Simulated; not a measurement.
# Si in [Ne] 3s2 3p2: an all-electron calculation

What are the levels of neutral silicon, how large are its shells, and how does its energy divide?

The numbers are computed with a radial shooting solver on a logarithmic mesh, Libxc functionals (Dirac Kohn-Sham, BLYP, spin-unpolarised, spherical densities, point nucleus; open shells are shared between the two j in proportion to 2j + 1), except any that are marked as measured or tabulated.

**1. What is computed**

| Item | Value |
| --- | --- |
| element | silicon (Z = 14) |
| charge | 0 |
| electrons | 14 |
| configuration | [Ne] 3s2 3p2 |

The outer shells:

Si
```
[Ne] core
3s [↑↓]
3p [↑ ][↑ ][  ]
```

**2. The run**

The run's settings:

```text
Z 14
configuration [Ne] 3s2 3p2 4s0 3d0 4p0 4f0
relativity Dirac
functional b88,lyp
spin unpolarised
j_filling average
nucleus point
c 137.035999084
```

Command:

```console
$ python run_ks.py task.json out
```

All runs below come from this command, one after another.

**Question.** What will this run give?

The runs gave:

| quantity | value |
| --- | --- |
| total energy | -289.99995 hartree |
| exchange-correlation share of it | 7.18 % |
| −T/E | 1.0030 |
| highest occupied level | 3p3/2, -3.917 eV |
| most extended occupied level | 3p3/2, <r> = 2.82 bohr |
| radius at density 0.001 e/bohr³ | 4.46 bohr |
| maxima of the radial density | 3 |
| ionisation energy, NIST | 8.152 (exp.) eV |

What this shows: The radial density shows 3 maxima for 3 occupied principal shells. −T/E is 1.003: with relativity the kinetic term as defined here no longer equals −E. The top level binds by 3.917 eV, 48 % of the NIST ionisation energy of 8.152 eV; the potential of a semilocal functional falls off too fast, so its top eigenvalue is too shallow. Spin polarisation and multiplet splitting are left out.

**Sources of the measured values.**

From NIST: ionisation energy of Si 8.15168 eV.

The run behind this needed 0.13 s of wall time on one thread of Arm Neoverse N1. The host was shared, so the time is rough.
